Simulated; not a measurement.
# ClFH4O2Si2: one molecule under many settings

How do the results and run time of ClFH4O2Si2 respond when the settings are drawn wide?

Program: an electronic-structure code, Gaussian basis. Level of theory: the settings change from run to run. These are calculated values, not measurements.

## 1. The molecule

An earlier PBE0-D4 in a triple-zeta def2 set relaxation fixed the geometry.

SMILES `O[SiH](F)O[SiH2]Cl`, 10 atoms, charge 0, spin multiplicity 1.

Atoms are counted from 1 here; the program's logs count them from 0.

Bond lengths: O1–Si2 1.619 Å, O1–H7 0.960 Å, Si2–F3 1.589 Å, Si2–O4 1.628 Å, Si2–H8 1.464 Å, O4–Si5 1.622 Å, Si5–Cl6 2.062 Å, Si5–H9 1.476 Å, Si5–H10 1.476 Å. Angles: Si2–O1–H7 119.3°, O1–Si2–F3 110.6°, O1–Si2–O4 112.2°, O1–Si2–H8 108.5°, F3–Si2–O4 106.6°, F3–Si2–H8 108.8°, O4–Si2–H8 110.0°, Si2–O4–Si5 145.5°, O4–Si5–Cl6 109.2°, O4–Si5–H9 110.5°, O4–Si5–H10 109.5°, Cl6–Si5–H9 107.3°, Cl6–Si5–H10 107.6°, H9–Si5–H10 112.7°.

## 2. r2SCAN/cc-pVTZ-DK

Options: unrestricted orbitals, high accuracy.

Input file in.yaml:

```yaml
crystal:
  periodic: [false, false, false]
  atoms:
    - {symbol: O, position_ang: [-0.751887, 0.159006, 1.981714]}
    - {symbol: Si, position_ang: [-0.843748, -0.912471, 0.771920]}
    - {symbol: F, position_ang: [-2.239056, -0.790910, 0.020540]}
    - {symbol: O, position_ang: [0.311318, -0.672998, -0.350225]}
    - {symbol: Si, position_ang: [1.093411, 0.427688, -1.248808]}
    - {symbol: Cl, position_ang: [0.749980, 2.305398, -0.468785]}
    - {symbol: H, position_ang: [-0.635761, 1.089349, 1.776551]}
    - {symbol: H, position_ang: [-0.725545, -2.259192, 1.334377]}
    - {symbol: H, position_ang: [0.578640, 0.427126, -2.632104]}
    - {symbol: H, position_ang: [2.545748, 0.175804, -1.182279]}
basis:
  gaussian: {orbitals: cc-pVTZ-DK}
magnetization: {spin_polarized: true, initial_magnetization: 0}
hamiltonian: {xc: {name: r2SCAN}}
accuracy: high
```

Launch:

```console
$ dft run in.yaml --threads 4 --pin off --events-out ev --progress --plain --max-ram 10444MiB
```

What it wrote:

```text
Functional definition: r2SCAN
  name "r2SCAN"
  cite "Furness, Kaplan, Ning, Perdew & Sun, J. Phys. Chem. Lett. 11, 8208 (2020) doi:10.1021/acs.jpclett.0c02405"
  cite "Furness, Kaplan, Ning, Perdew & Sun, J. Phys. Chem. Lett. 11, 9248 (2020) doi:10.1021/acs.jpclett.0c03077"
  parent r2scan
  parameter k0 = 0.174
  parameter k1 = 0.065
  parameter a1 = 4.9479
  exchange = r2scan_x(k0 = k0, k1 = k1, a1 = a1)
  correlation = r2scan_c
4341 factors; integrals over basis functions are off by at most 8.9e-9 eV
mean field evaluation 1: about -35226.8445 eV, gradient 5.8e1 eV
mean field evaluation 2: about -35201.9828 eV, gradient 1.0e2 eV
mean field evaluation 4: about -35236.6125 eV, gradient 7.4e0 eV
mean field evaluation 8: about -35236.7603 eV, gradient 1.8e-1 eV
mean field evaluation 16: about -35236.7604 eV, gradient 4.0e-5 eV
mean field -35236.76041325 eV, -1294.9270608527 hartree, gradient 3.6e-8 eV, S^2 0.000000; 0 other end points of the search recorded, 0 dependent functions left out
reference -35236.76041622 eV, -1294.9270609622 hartree; 37, 37 occupied and 211, 211 virtual orbitals, 4341 factors
Total energy: -35236.76041622 eV, -1294.9270609622 hartree
Relativity: scalar
```

Run time: 8.5 s. Hardware: 4 threads of AMD EPYC 9R05, shared host; peak memory 2 GiB.

⟨S²⟩ 0.000.

## 3. BHLYP/x2c-TZVPPall

Options: atoms shaken by 0.03 Å, finite nuclei, D4 dispersion.

Input file in.yaml:

```yaml
crystal:
  periodic: [false, false, false]
  atoms:
    - {symbol: O, position_ang: [-0.779846, 0.118222, 1.994137]}
    - {symbol: Si, position_ang: [-0.871421, -0.853345, 0.766899]}
    - {symbol: F, position_ang: [-2.226856, -0.806885, 0.087929]}
    - {symbol: O, position_ang: [0.243201, -0.700502, -0.290263]}
    - {symbol: Si, position_ang: [1.059865, 0.381182, -1.250933]}
    - {symbol: Cl, position_ang: [0.752759, 2.314703, -0.504100]}
    - {symbol: H, position_ang: [-0.595068, 1.059072, 1.812395]}
    - {symbol: H, position_ang: [-0.755663, -2.324023, 1.329516]}
    - {symbol: H, position_ang: [0.597586, 0.356427, -2.614532]}
    - {symbol: H, position_ang: [2.577343, 0.161149, -1.145710]}
basis:
  gaussian: {orbitals: x2c-TZVPPall, nuclear_model: gaussian}
hamiltonian: {xc: {name: BHLYP}, dispersion: d4}
output: {forces: true}
```

Launched as before.

What it wrote, cut to the lines that bear on the results:

```text
Functional definition: BHLYP
  name "BHLYP"
  cite "Becke, J. Chem. Phys. 98, 1372 (1993) doi:10.1063/1.464304"
  cite "Becke, Phys. Rev. A 38, 3098 (1988) doi:10.1103/PhysRevA.38.3098"
  cite "Lee, Yang & Parr, Phys. Rev. B 37, 785 (1988) doi:10.1103/PhysRevB.37.785"
[...]
1739 factors; their error is unknown
[...]
mean field -35239.21839806 eV, -1295.0173901285 hartree, gradient 3.5e-5 eV, S^2 0.000000; 0 other end points of the search recorded, 0 dependent functions left out
[...]
reference -35239.21859234 eV, -1295.0173972683 hartree; 37, 37 occupied and 238, 238 virtual orbitals, 1739 factors
Total energy: -35239.59108813 eV, -1295.0310862361 hartree
Relativity: scalar
Atom 0 at    -0.779846     0.118222     1.994137 Å, force     0.416468     2.719456     0.661782 eV/Å
Atom 1 at    -0.871421    -0.853345     0.766899 Å, force     0.163351    -4.551860     2.846350 eV/Å
Atom 2 at    -2.226856    -0.806885     0.087929 Å, force    -2.352706     0.482680    -1.291617 eV/Å
Atom 3 at     0.243201    -0.700502    -0.290263 Å, force     2.836246     1.888637    -3.086110 eV/Å
Atom 4 at     1.059865     0.381182    -1.250933 Å, force     0.946676    -0.376469     1.459422 eV/Å
Atom 5 at     0.752759     2.314703    -0.504100 Å, force    -0.054023    -0.646287    -0.198514 eV/Å
Atom 6 at    -0.595068     1.059072     1.812395 Å, force    -0.260970    -1.172363     0.480938 eV/Å
Atom 7 at    -0.755663    -2.324023     1.329516 Å, force    -0.116724     1.716583    -0.525311 eV/Å
Atom 8 at     0.597586     0.356427    -2.614532 Å, force    -0.229178    -0.082510    -0.273878 eV/Å
Atom 9 at     2.577343     0.161149    -1.145710 Å, force    -1.349140     0.022134    -0.073063 eV/Å
Dipole moment:     0.334715     0.207377    -0.322540 e Å
```

It took 2.5 s on 4 threads of AMD EPYC 9R05, shared host; peak memory 1 GiB.

Largest force 5.371 eV/Å, dipole 2.44 D.

## 4. BHLYP/pcseg-2

Set apart from the defaults: atoms shaken by 0.15 Å, a grid of angular degree 11, D4 dispersion, the search for lower states set to off.

Input file in.yaml:

```yaml
crystal:
  periodic: [false, false, false]
  atoms:
    - {symbol: O, position_ang: [-0.872737, 0.075945, 2.312062]}
    - {symbol: Si, position_ang: [-0.926344, -0.989232, 0.716764]}
    - {symbol: F, position_ang: [-2.120462, -0.911051, 0.070400]}
    - {symbol: O, position_ang: [0.339229, -0.669130, -0.375541]}
    - {symbol: Si, position_ang: [1.097210, 0.440754, -1.262204]}
    - {symbol: Cl, position_ang: [0.479189, 2.058664, -0.130413]}
    - {symbol: H, position_ang: [-0.737574, 1.110487, 1.630085]}
    - {symbol: H, position_ang: [-0.677908, -2.231333, 1.317696]}
    - {symbol: H, position_ang: [0.771427, 0.302870, -2.722132]}
    - {symbol: H, position_ang: [2.700069, 0.233323, -1.021261]}
basis:
  gaussian: {orbitals: pcseg-2, final_grid: {core_spheres: 5, valence_spheres: 4, degree: 11}}
hamiltonian: {xc: {name: BHLYP}, dispersion: d4}
scf: {lower_state_search: off}
output: {forces: true}
```

The command is unchanged.

What it wrote, cut to the lines that bear on the results:

```text
Functional definition: BHLYP
  name "BHLYP"
  cite "Becke, J. Chem. Phys. 98, 1372 (1993) doi:10.1063/1.464304"
  cite "Becke, Phys. Rev. A 38, 3098 (1988) doi:10.1103/PhysRevA.38.3098"
  cite "Lee, Yang & Parr, Phys. Rev. B 37, 785 (1988) doi:10.1103/PhysRevB.37.785"
[...]
1648 factors; their error is unknown
[...]
mean field -35158.69911429 eV, -1292.0583610281 hartree, gradient 8.7e-6 eV, S^2 0.000000; 0 other end points of the search recorded, 0 dependent functions left out
[...]
reference -35158.69938723 eV, -1292.0583710584 hartree; 37, 37 occupied and 211, 211 virtual orbitals, 1648 factors
Total energy: -35159.09573249 eV, -1292.0729364780 hartree
Atom 0 at    -0.872737     0.075945     2.312062 Å, force     0.473898     2.901378    -7.997204 eV/Å
Atom 1 at    -0.926344    -0.989232     0.716764 Å, force    15.053577     1.734243     9.597154 eV/Å
Atom 2 at    -2.120462    -0.911051     0.070400 Å, force   -13.096696     1.217595    -7.058666 eV/Å
Atom 3 at     0.339229    -0.669130    -0.375541 Å, force    -2.027559    -0.840520     1.113846 eV/Å
Atom 4 at     1.097210     0.440754    -1.262204 Å, force     2.152962    -1.118864     1.064577 eV/Å
Atom 5 at     0.479189     2.058664    -0.130413 Å, force     0.249592     0.919180    -0.846945 eV/Å
Atom 6 at    -0.737574     1.110487     1.630085 Å, force    -0.660233    -4.703240     3.779054 eV/Å
Atom 7 at    -0.677908    -2.231333     1.317696 Å, force     0.124353    -1.197717     0.121272 eV/Å
Atom 8 at     0.771427     0.302870    -2.722132 Å, force    -0.065017     0.557243     0.751162 eV/Å
Atom 9 at     2.700069     0.233323    -1.021261 Å, force    -2.204877     0.530702    -0.524250 eV/Å
Dipole moment:     0.069414    -0.056307    -0.781405 e Å
Checks for a lower state left out: stability, starts, cluster_reference, orbital_swaps, neighbouring_geometries, increment
```

Run time: 1.5 s. Hardware: 4 threads of AMD EPYC 9R05, shared host; peak memory 0.77 GiB.

Largest force 17.937 eV/Å, dipole 3.78 D.

## 5. BLYP/x2c-TZVPPall

Input file in.yaml:

```yaml
crystal:
  periodic: [false, false, false]
  atoms:
    - {symbol: O, position_ang: [-0.751887, 0.159006, 1.981714]}
    - {symbol: Si, position_ang: [-0.843748, -0.912471, 0.771920]}
    - {symbol: F, position_ang: [-2.239056, -0.790910, 0.020540]}
    - {symbol: O, position_ang: [0.311318, -0.672998, -0.350225]}
    - {symbol: Si, position_ang: [1.093411, 0.427688, -1.248808]}
    - {symbol: Cl, position_ang: [0.749980, 2.305398, -0.468785]}
    - {symbol: H, position_ang: [-0.635761, 1.089349, 1.776551]}
    - {symbol: H, position_ang: [-0.725545, -2.259192, 1.334377]}
    - {symbol: H, position_ang: [0.578640, 0.427126, -2.632104]}
    - {symbol: H, position_ang: [2.545748, 0.175804, -1.182279]}
basis:
  gaussian: {orbitals: x2c-TZVPPall}
hamiltonian: {xc: {name: BLYP}}
output: {forces: true}
```

Launched as before.

What it wrote, cut to the lines that bear on the results:

```text
Functional definition: BLYP
  name "BLYP"
  cite "Becke, Phys. Rev. A 38, 3098 (1988) doi:10.1103/PhysRevA.38.3098"
  cite "Lee, Yang & Parr, Phys. Rev. B 37, 785 (1988) doi:10.1103/PhysRevB.37.785"
[...]
1595 factors; their error is unknown
[...]
mean field -35241.67648034 eV, -1295.1077229861 hartree, gradient 6.5e-5 eV, S^2 0.000000; 0 other end points of the search recorded, 0 dependent functions left out
[...]
reference -35241.67686263 eV, -1295.1077370350 hartree; 37, 37 occupied and 238, 238 virtual orbitals, 1595 factors
Total energy: -35241.67686263 eV, -1295.1077370350 hartree
Relativity: scalar
Atom 0 at    -0.751887     0.159006     1.981714 Å, force    -0.027701    -0.035994     0.651878 eV/Å
Atom 1 at    -0.843748    -0.912471     0.771920 Å, force     0.173008    -0.562576     0.270560 eV/Å
Atom 2 at    -2.239056    -0.790910     0.020540 Å, force    -0.757532     0.017059    -0.381727 eV/Å
Atom 3 at     0.311318    -0.672998    -0.350225 Å, force     0.191523    -0.368461    -0.120524 eV/Å
Atom 4 at     1.093411     0.427688    -1.248808 Å, force     0.352733    -0.016958    -0.477475 eV/Å
Atom 5 at     0.749980     2.305398    -0.468785 Å, force    -0.053727     0.557933     0.167162 eV/Å
Atom 6 at    -0.635761     1.089349     1.776551 Å, force     0.059942     0.477898    -0.056634 eV/Å
Atom 7 at    -0.725545    -2.259192     1.334377 Å, force     0.007560    -0.028203     0.028128 eV/Å
Atom 8 at     0.578640     0.427126    -2.632104 Å, force     0.000680    -0.015828    -0.061876 eV/Å
Atom 9 at     2.545748     0.175804    -1.182279 Å, force     0.053514    -0.024871    -0.019492 eV/Å
Dipole moment:     0.265932     0.041324    -0.129787 e Å
```

Wall time 1.2 s (4 threads of AMD EPYC 9R05, shared host); peak memory 0.46 GiB.

Largest force 0.848 eV/Å, dipole 1.44 D.

[end of part 1 of 2]
